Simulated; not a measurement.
**GeOF (quartet): geometry optimisation**

Aim: relax a generated start of GeOF (quartet) and see which bonds hold.

Computed with an electronic-structure code, Gaussian basis. Level: UKS PBE0/def2-TZVP.

## (1) The system as given

3 atoms, charge 0, spin multiplicity 4.

Atoms are counted from 1 here; the program's logs count them from 0.

Bond lengths: F1–Ge2 1.960 Å, Ge2–O3 1.773 Å. Angles: F1–Ge2–O3 87.9°.

The start was built by rule and, where that kept it together, relaxed with GFN2-xTB. Sticks and bond lists go by distance. No spin-orbit coupling is included. 

## (2) The run

File in.yaml:

```yaml
crystal:
  periodic: [false, false, false]
  atoms:
    - {symbol: F, position_ang: [-1.332808, -0.930232, -0.008245]}
    - {symbol: Ge, position_ang: [0.071068, 0.436892, 0.003693]}
    - {symbol: O, position_ang: [1.259975, -0.878963, -0.006975]}
basis:
  gaussian: {orbitals: def2-TZVP}
magnetization: {spin_polarized: true, initial_magnetization: 3}
hamiltonian: {xc: pbe0}
relax: {f_tol: 0.004, max_steps: 80}
```

The run is started by

```sh
dft run in.yaml --threads 1 --pin off --events-out ev --progress --plain --max-ram 2176MiB
```

The log of the run, cut to the lines that bear on the results:

```text
Functional definition: PBE0
  name "PBE0"
  cite "Adamo & Barone, J. Chem. Phys. 110, 6158 (1999) doi:10.1063/1.478522"
  cite "Perdew, Burke & Ernzerhof, Phys. Rev. Lett. 77, 3865 (1996) doi:10.1103/PhysRevLett.77.3865"
  parent pbe
[...]
708 factors; their error is unknown
[...]
mean field -61267.69214183 eV, -2251.5461574791 hartree, gradient 7.9e-6 eV, S^2 3.760706; 3 other end points of the search recorded, 0 dependent functions left out
[...]
reference -61267.69216150 eV, -2251.5461582017 hartree; 26, 23 occupied and 84, 87 virtual orbitals, 708 factors
relax step   1: F+E_penalty+E_count = -61267.69214183 eV  Δ(F+E_penalty+E_count) = +0.000e0 eV  max|allowed force component| = 3.222e0 eV/Å  Δτ_max = 0.0000 Å  (92 SCF iters, accepted)
[...]
relax step   6: F+E_penalty+E_count = -61268.38448969 eV  Δ(F+E_penalty+E_count) = -2.020e-4 eV  max|allowed force component| = 1.926e-2 eV/Å  Δτ_max = 0.0042 Å  (52 SCF iters, accepted)
[...]
relax step   7: F+E_penalty+E_count = -61268.38450227 eV  Δ(F+E_penalty+E_count) = -1.258e-5 eV  max|allowed force component| = 3.220e-3 eV/Å  Δτ_max = 0.0014 Å  (47 SCF iters, accepted)
708 factors; their error is unknown
[...]
mean field -61268.38450227 eV, -2251.5716012559 hartree, gradient 2.4e-6 eV, S^2 3.760292; 3 other end points of the search recorded, 0 dependent functions left out
[...]
reference -61268.38452378 eV, -2251.5716020465 hartree; 26, 23 occupied and 84, 87 virtual orbitals, 708 factors
Total energy: -61268.38452378 eV, -2251.5716020465 hartree
Atom 0 at    -1.507330    -0.756465    -0.006842 Å, force    -0.000031    -0.000232    -0.000002 eV/Å
Atom 1 at    -0.041474     0.188410     0.001569 Å, force    -0.003188     0.002440     0.000019 eV/Å
Atom 2 at     1.547039    -0.804248    -0.006254 Å, force     0.003220    -0.002207    -0.000017 eV/Å
Dipole moment:     0.104196     0.309351     0.002632 e Å
```

Wall time 2.1 min (1 thread of Arm Neoverse V1, shared host); peak memory 0.34 GiB.

Step by step:

```csv
step,energy from step 1 (eV),largest force component (eV/Å)
1,0.0000,3.2222
2,-0.4625,1.9693
3,-0.5917,2.0139
4,-0.6671,0.9599
5,-0.6921,0.0675
6,-0.6923,0.0193
7,-0.6924,0.0032
```

Bond lengths before and after, largest changes first:

```csv
bond,before (Å),after (Å),change (Å)
F1–Ge2,1.960,1.744,-0.216
Ge2–O3,1.773,1.873,+0.100
```

Mulliken charges at the end point, from the report:

```csv
atom,value (e)
F1,-0.33
Ge2,0.52
O3,-0.19
```

At the end: Bond lengths: F1–Ge2 1.744 Å, Ge2–O3 1.873 Å. Angles: F1–Ge2–O3 115.2°.

## (3) Summary of results

| quantity | value |
| --- | --- |
| steps | 7 |
| energy gained | 0.692 eV |
| shift from the start (rms) | 0.273 Å |
| total energy | -61268.3845 eV |
| dipole moment | 1.57 D |
| ⟨S²⟩ | 3.760 |

The bonds of the start are those of the end. F1–Ge2 went from 1.960 to 1.744 Å. No vibrations were run, so this is a stationary point, not a proven minimum, and this spin need not be the ground state's.
